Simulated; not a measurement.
# BN: phonons, part 2 of 3

Aim: for BN, 6 runs in a chain (phonons).

DFT PBE+D3(BJ), scalar-relativistic, plane waves, PAW. Earlier steps stand in the parts before.

## Step 4: Phonons

The COD entry's cell or inner coordinates are ideal or old and differ from later refinements, so a difference from it is no clean test against experiment.

input.yaml

```yaml
crystal:
  lattice:
    - [2.556528, 0.0, 0.0]
    - [-1.278264, 2.2140181935, 0.0]
    - [0.0, 0.0, 6.6163]
  atoms:
    - { symbol: B, position: [0.3333333333, 0.6666666667, 0.25] }
    - { symbol: B, position: [0.6666666667, 0.3333333333, 0.75] }
    - { symbol: "N", position: [0.3333333333, 0.6666666667, 0.75] }
    - { symbol: "N", position: [0.6666666667, 0.3333333333, 0.25] }
scf:
  occupations: { method: fixed }
output: {}
hamiltonian:
  xc: pbe
  dispersion: d3bj
kpoints:
  mp_grid: { grid: [12, 12, 4] }
phonons:
  method: dfpt
  dielectric: true
  rigid_motions: translations
```

On the command line:

```sh
$ dft run input.yaml --threads 2 --pin off --max-ram 8192MiB --backend cpu --events-out ev --progress --plain --runs-dir out
```

The log of the run:

```text
Engine: dft, x86_64-unknown-linux-gnu
Pseudopotentials: kind: paw
Pseudopotential: B, paw, valence charge 3, recommended cutoff 420 eV (normal), B.paw
Pseudopotential: N, paw, valence charge 5, recommended cutoff 420 eV (normal), N.paw
Functional definition: PBE
  parameter kappa = 0.804
  parameter beta = 0.06672455060314922
  exchange = pbe_x(kappa = kappa, mu = beta*pi^2/3)
  correlation = pbe_c(beta = beta)
Crystal: 4 atoms, lattice volume = 37.450 Å³
Basis set: ecut = 420 eV, 737 PW (Γ), exchange–correlation on 36×36×96 points (8 copies of the dense FFT grid, shifted against one another)
Bands: 12, of which v1, the nominal top of the filled ones, is band 8 counted from 1 (7 counted from 0)
Symmetry: 24 space group operations
k-points: 164 of 576 (irreducible under 2 space group operations, time reversal used)
Non-local potential: B, projectors of the file, l = 0: 2, l = 1: 2, l = 2: 1
Non-local potential: N, projectors of the file, l = 0: 2, l = 1: 2, l = 2: 1
PAW form: soft (Blöchl's): semilocal exchange-correlation on the pseudo side does not see the compensation charge
PAW one-centre angular grid: B, 110 points (default); XC on 64 Gauss nodes
PAW one-centre angular grid: N, 110 points (default); XC on 64 Gauss nodes
Initial density: superposition of atomic densities (neutral atoms: chi_scale 0, normalization atom), corrected by the library's trained network
Initial wavefunctions: pseudopotential atomic-orbital guess
Functional: x = pbe(κ = 0.804, μ = 0.2195149727645171), c = pbe(β = 0.06672455060314922)
SCF iter   1: F=—  HF=-1085.279176 eV  |F-HF|=—  |Δ(HF+E_count)|=         —  Δρ=1.84e-3  dr2=4.41e-4  ethr=1.77e-3  ⟨swp⟩=5.0  Hψ=10075  notcnv=0  defer=286
preconditioner: auto → none  [insulator: Δε(μ)=4.146 eV  Ē_g=15.341 eV  n_scr=4 (ndim 8)  ℏωp=24.3 eV  f_vac=0.020  ε∞_Penn≈3.5]
SCF iter   2: F=—  HF=-1085.280082 eV  |F-HF|=—  |Δ(HF+E_count)|=   9.06e-4  Δρ=8.40e-4  dr2=7.96e-5  ethr=2.76e-6  ⟨swp⟩=2.2  Hψ=4864  notcnv=0  defer=328
SCF iter   3: F=—  HF=-1085.280335 eV  |F-HF|=—  |Δ(HF+E_count)|=   2.52e-4  Δρ=4.14e-4  dr2=1.72e-5  ethr=4.98e-7  ⟨swp⟩=2.0  Hψ=3281  notcnv=0  defer=309
SCF iter   4: F=—  HF=-1085.280420 eV  |F-HF|=—  |Δ(HF+E_count)|=   8.53e-5  Δρ=2.98e-5  dr2=1.53e-7  ethr=1.08e-7  ⟨swp⟩=2.0  Hψ=3541  notcnv=0  defer=264
SCF iter   5: F=—  HF=-1085.280420 eV  |F-HF|=—  |Δ(HF+E_count)|=   3.63e-8  Δρ=7.27e-6  dr2=1.45e-8  ethr=9.55e-10  ⟨swp⟩=2.0  Hψ=3276  notcnv=0  defer=6
SCF iter   6: F=—  HF=-1085.280420 eV  |F-HF|=—  |Δ(HF+E_count)|=   8.23e-9  Δρ=9.24e-7  dr2=1.80e-10  ethr=9.08e-11  ⟨swp⟩=2.1  Hψ=3069  notcnv=0  defer=6
SCF iter   7: F=-1085.280420 eV  HF=-1085.280420 eV  |F-HF|=0.00e0  |Δ(HF+E_count)|=  4.25e-10  Δρ=6.24e-8  dr2=1.03e-12  ethr=1.00e-12  ⟨swp⟩=7.6  Hψ=11580  notcnv=0
SCF 1 converged in 7 iterations: F = -1085.280420 eV  dr2 = 1.03e-12
DFPT response loops at Γ: preconditioner auto → Resta (q_TF=auto, 2.368 Å⁻¹)  ε∞=3.8 (no band partly filled); β = 1.00, the filter's whole step (`scf.mixing.beta` (0.50) is not read by the response loops at its default; to damp them type it under 1.00, their step now; it binds the ground state too); Broyden in place of MSR1
SCF converged after 7 iterations
Free energy (F): -1085.280420 eV
Harris-Foulkes:  -1085.280420 eV  (|F-HF|=0.00e0)
Internal energy: -1085.280420 eV  (E = F + TS)
E sigma→0 (E₀):  -1085.280420 eV
Fermi energy:    4.437181 eV
--- Per-component energies (eV) ---
  E_band       = -40.732933
  E_kinetic    = 360.790146
  E_local      = -677.236767  (includes V_loc(G=0)·N_el)
  E_nonlocal   = 114.392241
  E_hartree    = 216.557312
  E_xc         = -182.939836
  E_vxc        = -226.888182  (∫ρ·V_xc dr)
  E_paw        = -412.930429  (= ΣΔE_a)
  E_vpaw       = -44.905225  (= ΣTr[D̂ρ^β])
  E_aug_tail   = 0.000204  (compensation charges beyond the density's cutoff)
  E_ewald      = -503.369296
  E_disp       = -0.543996  (pairwise vdW)
  E_smearing   = -0.000000  (= −TS)
  E_closure    = -0.000000  (closes the sum)
  Σ components = -1085.280420   (vs F -1085.280420, Δ=0.00e0)
--- Band table (eV; the first three rows and the last of 164) ---
  k-point 0: bands = ["-13.0176", "-12.7090", "-1.5107", "0.6930", "3.0227", "3.0227", "3.0658", "3.0658", "9.6794", "14.5287", "15.4768", "15.4768"]
  k-point 1: bands = ["-12.9750", "-12.7569", "-1.2437", "0.2901", "3.0291", "3.0291", "3.0594", "3.0594", "10.3682", "13.6498", "15.4956", "15.4956"]
  k-point 2: bands = ["-12.8685", "-12.8685", "-0.5398", "-0.5398", "3.0444", "3.0444", "3.0444", "3.0444", "11.9710", "11.9710", "15.5429", "15.5429"]
  k-point 163: bands = ["-10.0698", "-10.0698", "-2.9673", "-2.9673", "-1.3066", "-1.3066", "3.3719", "3.3719", "9.8983", "9.8983", "16.2168", "16.2168"]
--- Phonons (Γ-DFPT): 4 representative perturbations + reference, on 164 of 576 k-points (Σ response iterations 12) ---
  k mesh reduced under 2 symmetry operations, with k and −k counted as one. Each operation leaves every solved perturbation unchanged. A smaller set is not considered because the run solves the response to a homogeneous field
  ASR residual: 6.503e-5 → 0.000e0 eV/Å²; symmetrization residual: 1.126e-6 eV/Å²
  pairwise dispersion correction: d3bj (s6 = 1.0, s8 = 0.7875, a1 = 0.4289, a2_bohr = 4.4407), with the weights of each atom's references fixed at the reference crystal's, and the forces and stress that the weights' published response gives there kept as a pressure on the atom's counted neighbours (hamiltonian.dispersion)
  ASR residual per site (eV/Å²): 9.04e-6 9.04e-6 6.50e-5 6.50e-5
  Γ frequencies (cm⁻¹): 0.00 0.00 0.00 48.86 48.86 116.63 748.62 799.94 1245.07 1245.07 1245.09 1245.09
  ε∞ (high-frequency dielectric tensor):
        4.841831     0.000000     0.000000
       -0.000000     4.841831     0.000000
       -0.000000     0.000000     2.750836
  ε⁰ (static dielectric tensor: ions relaxed, cell fixed):
        6.936954     0.000000     0.000000
        0.000000     6.936954     0.000000
        0.000000     0.000000     3.209990
  ε⁰ − ε∞ (ionic part):
        2.095123     0.000000     0.000000
        0.000000     2.095123    -0.000000
        0.000000    -0.000000     0.459154
  softest optical mode at Γ: 48.86 cm⁻¹; the repairs (sum rule, projections) moved no ω² at Γ by more than (1.27 cm⁻¹)²
  Born effective charges Z* (e; rows j = field, columns β = displacement):
    site 0:
         2.74608   -0.00000   -0.00000
         0.00000    2.74608    0.00000
         0.00000    0.00000    0.77294
    site 1:
         2.74608   -0.00000   -0.00000
         0.00000    2.74608    0.00000
         0.00000    0.00000    0.77294
    site 2:
        -2.74608    0.00000    0.00000
        -0.00000   -2.74608   -0.00000
         0.00000   -0.00000   -0.77294
    site 3:
        -2.74608    0.00000    0.00000
        -0.00000   -2.74608   -0.00000
         0.00000   -0.00000   -0.77294
  Z* charge neutrality: 1.708e-5 e pre-enforcement
  k-mesh period / interband length: 30.7 Å / 1.33 Å = 23.06 at k = (0.0000, -0.5000, 0.2500), direct gap 4.745 eV — 14 or more, which is no proof of convergence
  optical modes at Γ without the LO–TO term, one row a degenerate level:
      ω (cm⁻¹)  modes    IR ((D/Å)²/amu)
         48.86      2             0.0000
        116.63      1             0.0000
        748.62      1             4.5182
        799.94      1             0.0000
       1245.07      2             0.0000
       1245.09      2           114.0583
  optical modes at Γ + LO–TO along q̂ = [1.0000, 0.0000, 0.0000]:
      ω (cm⁻¹)  modes    IR ((D/Å)²/amu)
         48.86      2             0.0000
        116.63      1             0.0000
        748.62      1             4.5182
        799.94      1             0.0000
       1245.07      2             0.0000
       1245.09      1            57.0291
       1490.32      1            57.0291
  optical modes at Γ + LO–TO along q̂ = [0.0000, 1.0000, 0.0000]:
      ω (cm⁻¹)  modes    IR ((D/Å)²/amu)
         48.86      2             0.0000
        116.63      1             0.0000
        748.62      1             4.5182
        799.94      1             0.0000
       1245.07      2             0.0000
       1245.09      1            57.0291
       1490.32      1            57.0291
  optical modes at Γ + LO–TO along q̂ = [0.0000, 0.0000, 1.0000]:
      ω (cm⁻¹)  modes    IR ((D/Å)²/amu)
         48.86      2             0.0000
        116.63      1             0.0000
        799.94      1             0.0000
        808.68      1             4.5182
       1245.07      2             0.0000
       1245.09      2           114.0583
```

It took 27 s on 2 threads of Intel Xeon at 2.30GHz, shared host; peak memory 0.62 GiB.

The optical modes at Γ, the three translations left out and without the macroscopic field of LO modes (i: imaginary):

| cm⁻¹ | modes | IR intensity ((D/Å)²/amu) |
| --- | --- | --- |
| 49 | 2 | 0.00 |
| 117 | 1 | 0.00 |
| 749 | 1 | 4.52 |
| 800 | 1 | 0.00 |
| 1245 | 2 | 0.00 |
| 1245 | 2 | 114.06 |

Diagonal Born charges in e, distinct sites:

```
atom   Z*xx   Z*yy   Z*zz   mean
  B1   2.75   2.75   0.77   2.09
  N3  -2.75  -2.75  -0.77  -2.09
```

Each polar mode adds Δε = (4.92064×10⁷/V)·S/ν² along x (S its oscillator strength in e²/amu, ν in cm⁻¹, V = 37.45 Å³):

```
ν (cm⁻¹)    S_xx    Δε
  1245.1  2.4719  2.10
```

The sum is 2.10; with ε∞,xx = 4.84 that makes 6.94, and the run's static tensor has 6.94.

For a wave vector along x the longitudinal modes lie at 1490 cm⁻¹. The Lyddane–Sachs–Teller product Π(ν_LO/ν_TO)² = 1.43 matches ε0/ε∞ = 1.43.

## Step 5: Phonons

Changes to input.yaml since step 4:

```diff
@@ -2,4 +2,4 @@
   lattice:
-    - [2.556528, 0.0, 0.0]
-    - [-1.278264, 2.2140181935, 0.0]
+    - [2.581592, 0.0, 0.0]
+    - [-1.290796, 2.2357242542, 0.0]
     - [0.0, 0.0, 6.6163]
```

On the command line:

```sh
$ dft run input.yaml --threads 2 --pin off --max-ram 8192MiB --backend cpu --events-out ev --progress --plain --runs-dir out
```

The log of the run:

```text
Engine: dft, x86_64-unknown-linux-gnu
Pseudopotentials: kind: paw
Pseudopotential: B, paw, valence charge 3, recommended cutoff 420 eV (normal), B.paw
Pseudopotential: N, paw, valence charge 5, recommended cutoff 420 eV (normal), N.paw
Functional definition: PBE
  parameter kappa = 0.804
  parameter beta = 0.06672455060314922
  exchange = pbe_x(kappa = kappa, mu = beta*pi^2/3)
  correlation = pbe_c(beta = beta)
Crystal: 4 atoms, lattice volume = 38.187 Å³
Basis set: ecut = 420 eV, 749 PW (Γ), exchange–correlation on 36×36×96 points (8 copies of the dense FFT grid, shifted against one another)
Bands: 12, of which v1, the nominal top of the filled ones, is band 8 counted from 1 (7 counted from 0)
Symmetry: 24 space group operations
k-points: 164 of 576 (irreducible under 2 space group operations, time reversal used)
Non-local potential: B, projectors of the file, l = 0: 2, l = 1: 2, l = 2: 1
Non-local potential: N, projectors of the file, l = 0: 2, l = 1: 2, l = 2: 1
PAW form: soft (Blöchl's): semilocal exchange-correlation on the pseudo side does not see the compensation charge
PAW one-centre angular grid: B, 110 points (default); XC on 64 Gauss nodes
PAW one-centre angular grid: N, 110 points (default); XC on 64 Gauss nodes
Initial density: superposition of atomic densities (neutral atoms: chi_scale 0, normalization atom), corrected by the library's trained network
Initial wavefunctions: pseudopotential atomic-orbital guess
Functional: x = pbe(κ = 0.804, μ = 0.2195149727645171), c = pbe(β = 0.06672455060314922)
SCF iter   1: F=—  HF=-1085.169449 eV  |F-HF|=—  |Δ(HF+E_count)|=         —  Δρ=2.01e-3  dr2=6.44e-4  ethr=1.77e-3  ⟨swp⟩=5.0  Hψ=10068  notcnv=0  defer=280
preconditioner: auto → none  [insulator: Δε(μ)=4.086 eV  Ē_g=15.100 eV  n_scr=4 (ndim 8)  ℏωp=24.0 eV  f_vac=0.020  ε∞_Penn≈3.5]
SCF iter   2: F=—  HF=-1085.170277 eV  |F-HF|=—  |Δ(HF+E_count)|=   8.28e-4  Δρ=8.87e-4  dr2=1.13e-4  ethr=4.02e-6  ⟨swp⟩=2.4  Hψ=4883  notcnv=0  defer=328
SCF iter   3: F=—  HF=-1085.170504 eV  |F-HF|=—  |Δ(HF+E_count)|=   2.27e-4  Δρ=4.51e-4  dr2=2.35e-5  ethr=7.09e-7  ⟨swp⟩=2.0  Hψ=3280  notcnv=0  defer=299
SCF iter   4: F=—  HF=-1085.170597 eV  |F-HF|=—  |Δ(HF+E_count)|=   9.27e-5  Δρ=3.62e-5  dr2=2.27e-7  ethr=1.47e-7  ⟨swp⟩=2.0  Hψ=3578  notcnv=0  defer=291
SCF iter   5: F=—  HF=-1085.170600 eV  |F-HF|=—  |Δ(HF+E_count)|=   2.64e-6  Δρ=8.72e-6  dr2=2.15e-8  ethr=1.42e-9  ⟨swp⟩=2.0  Hψ=3276  notcnv=0  defer=7
SCF iter   6: F=—  HF=-1085.170600 eV  |F-HF|=—  |Δ(HF+E_count)|=   1.13e-8  Δρ=8.57e-7  dr2=1.58e-10  ethr=1.34e-10  ⟨swp⟩=2.1  Hψ=3063  notcnv=0  defer=7
SCF iter   7: F=-1085.170600 eV  HF=-1085.170600 eV  |F-HF|=4.55e-13  |Δ(HF+E_count)|=  4.84e-10  Δρ=6.87e-8  dr2=1.06e-12  ethr=1.00e-12  ⟨swp⟩=7.7  Hψ=11688  notcnv=0
SCF 1 converged in 7 iterations: F = -1085.170600 eV  dr2 = 1.06e-12
DFPT response loops at Γ: preconditioner auto → Resta (q_TF=auto, 2.360 Å⁻¹)  ε∞=3.8 (no band partly filled); β = 1.00, the filter's whole step (`scf.mixing.beta` (0.50) is not read by the response loops at its default; to damp them type it under 1.00, their step now; it binds the ground state too); Broyden in place of MSR1
SCF converged after 7 iterations
Free energy (F): -1085.170600 eV
Harris-Foulkes:  -1085.170600 eV  (|F-HF|=4.55e-13)
Internal energy: -1085.170600 eV  (E = F + TS)
E sigma→0 (E₀):  -1085.170600 eV
Fermi energy:    4.279226 eV
--- Per-component energies (eV) ---
  E_band       = -42.273245
  E_kinetic    = 357.996419
  E_local      = -671.890157  (includes V_loc(G=0)·N_el)
  E_nonlocal   = 113.855664
  E_hartree    = 214.143709
  E_xc         = -182.233674
  E_vxc        = -225.970998  (∫ρ·V_xc dr)
  E_paw        = -412.611107  (= ΣΔE_a)
  E_vpaw       = -44.551817  (= ΣTr[D̂ρ^β])
  E_aug_tail   = 0.000202  (compensation charges beyond the density's cutoff)
  E_ewald      = -503.898225
  E_disp       = -0.533431  (pairwise vdW)
  E_smearing   = -0.000000  (= −TS)
  E_closure    = -0.000000  (closes the sum)
  Σ components = -1085.170600   (vs F -1085.170600, Δ=0.00e0)
--- Band table (eV; the first three rows and the last of 164) ---
  k-point 0: bands = ["-13.0172", "-12.7056", "-1.5419", "0.6804", "2.8285", "2.8285", "2.8739", "2.8739", "9.4840", "14.2297", "14.9552", "15.0723"]
  k-point 1: bands = ["-12.9741", "-12.7541", "-1.2732", "0.2727", "2.8346", "2.8346", "2.8666", "2.8666", "10.1620", "13.3361", "15.0923", "15.0923"]
  k-point 2: bands = ["-12.8668", "-12.8668", "-0.5646", "-0.5646", "2.8505", "2.8505", "2.8505", "2.8505", "11.7223", "11.7223", "15.1409", "15.1409"]
  k-point 163: bands = ["-10.1464", "-10.1464", "-3.0449", "-3.0449", "-1.4077", "-1.4077", "3.2416", "3.2416", "9.6278", "9.6278", "15.8805", "15.8805"]
--- Phonons (Γ-DFPT): 4 representative perturbations + reference, on 164 of 576 k-points (Σ response iterations 12) ---
  k mesh reduced under 2 symmetry operations, with k and −k counted as one. Each operation leaves every solved perturbation unchanged. A smaller set is not considered because the run solves the response to a homogeneous field
  ASR residual: 6.984e-5 → 0.000e0 eV/Å²; symmetrization residual: 1.381e-6 eV/Å²
  pairwise dispersion correction: d3bj (s6 = 1.0, s8 = 0.7875, a1 = 0.4289, a2_bohr = 4.4407), with the weights of each atom's references fixed at the reference crystal's, and the forces and stress that the weights' published response gives there kept as a pressure on the atom's counted neighbours (hamiltonian.dispersion)
  ASR residual per site (eV/Å²): 4.07e-6 4.07e-6 6.98e-5 6.98e-5
  Γ frequencies (cm⁻¹): 0.00 0.00 0.00 50.22 50.22 115.70 749.33 800.29 1192.70 1192.70 1192.70 1192.70
  ε∞ (high-frequency dielectric tensor):
        4.886667     0.000000     0.000000
       -0.000000     4.886667     0.000000
        0.000000     0.000000     2.773342
  ε⁰ (static dielectric tensor: ions relaxed, cell fixed):
        7.149633     0.000000     0.000000
        0.000000     7.149633     0.000000
        0.000000     0.000000     3.234402
  ε⁰ − ε∞ (ionic part):
        2.262966     0.000000     0.000000
        0.000000     2.262966     0.000000
        0.000000     0.000000     0.461060
  softest optical mode at Γ: 50.22 cm⁻¹; the repairs (sum rule, projections) moved no ω² at Γ by more than (1.33 cm⁻¹)²
  Born effective charges Z* (e; rows j = field, columns β = displacement):
    site 0:
         2.76068    0.00000    0.00000
        -0.00000    2.76068    0.00000
         0.00000    0.00000    0.78288
    site 1:
         2.76068    0.00000    0.00000
        -0.00000    2.76068    0.00000
         0.00000    0.00000    0.78288
    site 2:
        -2.76068   -0.00000   -0.00000
         0.00000   -2.76068   -0.00000
         0.00000   -0.00000   -0.78288
    site 3:
        -2.76068   -0.00000   -0.00000
         0.00000   -2.76068   -0.00000
         0.00000   -0.00000   -0.78288
  Z* charge neutrality: 1.715e-5 e pre-enforcement
  k-mesh period / interband length: 26.5 Å / 1.15 Å = 22.96 at k = (0.0000, 0.0000, 0.0000), direct gap 6.610 eV — 14 or more, which is no proof of convergence
  optical modes at Γ without the LO–TO term, one row a degenerate level:
      ω (cm⁻¹)  modes    IR ((D/Å)²/amu)
         50.22      2             0.0000
        115.70      1             0.0000
        749.33      1             4.6352
        800.29      1             0.0000
       1192.70      2             0.0000
       1192.70      2           115.2743
  optical modes at Γ + LO–TO along q̂ = [1.0000, 0.0000, 0.0000]:
      ω (cm⁻¹)  modes    IR ((D/Å)²/amu)
         50.22      2             0.0000
        115.70      1             0.0000
        749.33      1             4.6352
        800.29      1             0.0000
       1192.70      2             0.0000
       1192.70      1            57.6371
       1442.67      1            57.6371
  optical modes at Γ + LO–TO along q̂ = [0.0000, 1.0000, 0.0000]:
      ω (cm⁻¹)  modes    IR ((D/Å)²/amu)
         50.22      2             0.0000
        115.70      1             0.0000
        749.33      1             4.6352
        800.29      1             0.0000
       1192.70      2             0.0000
       1192.70      1            57.6371
       1442.67      1            57.6371
  optical modes at Γ + LO–TO along q̂ = [0.0000, 0.0000, 1.0000]:
      ω (cm⁻¹)  modes    IR ((D/Å)²/amu)
         50.22      2             0.0000
        115.70      1             0.0000
        800.29      1             0.0000
        809.22      1             4.6352
       1192.70      2             0.0000
       1192.70      2           115.2743
```

Wall time 26 s (2 threads of Intel Xeon at 2.30GHz, shared host); peak memory 0.64 GiB.

Optical levels at the zone centre, without the three acoustic modes and without the macroscopic field of LO modes (i: imaginary):

| cm⁻¹ | modes | IR intensity ((D/Å)²/amu) |
| --- | --- | --- |
| 50 | 2 | 0.00 |
| 116 | 1 | 0.00 |
| 749 | 1 | 4.64 |
| 800 | 1 | 0.00 |
| 1193 | 2 | 0.00 |
| 1193 | 2 | 115.27 |

Born effective charges (e), diagonal parts, one row a distinct site:

| atom | Z*xx | Z*yy | Z*zz | mean |
| --- | --- | --- | --- | --- |
| B1 | 2.76 | 2.76 | 0.78 | 2.10 |
| N3 | -2.76 | -2.76 | -0.78 | -2.10 |

Each polar mode adds Δε = (4.92064×10⁷/V)·S/ν² along x (S its oscillator strength in e²/amu, ν in cm⁻¹, V = 38.19 Å³):

```
ν (cm⁻¹)    S_xx    Δε
  1192.7  2.4983  2.26
```

The sum is 2.26; with ε∞,xx = 4.89 that makes 7.15, and the run's static tensor has 7.15.

For a wave vector along x the longitudinal modes lie at 1443 cm⁻¹. The Lyddane–Sachs–Teller product Π(ν_LO/ν_TO)² = 1.46 matches ε0/ε∞ = 1.46.

[end of part 2 of 3]
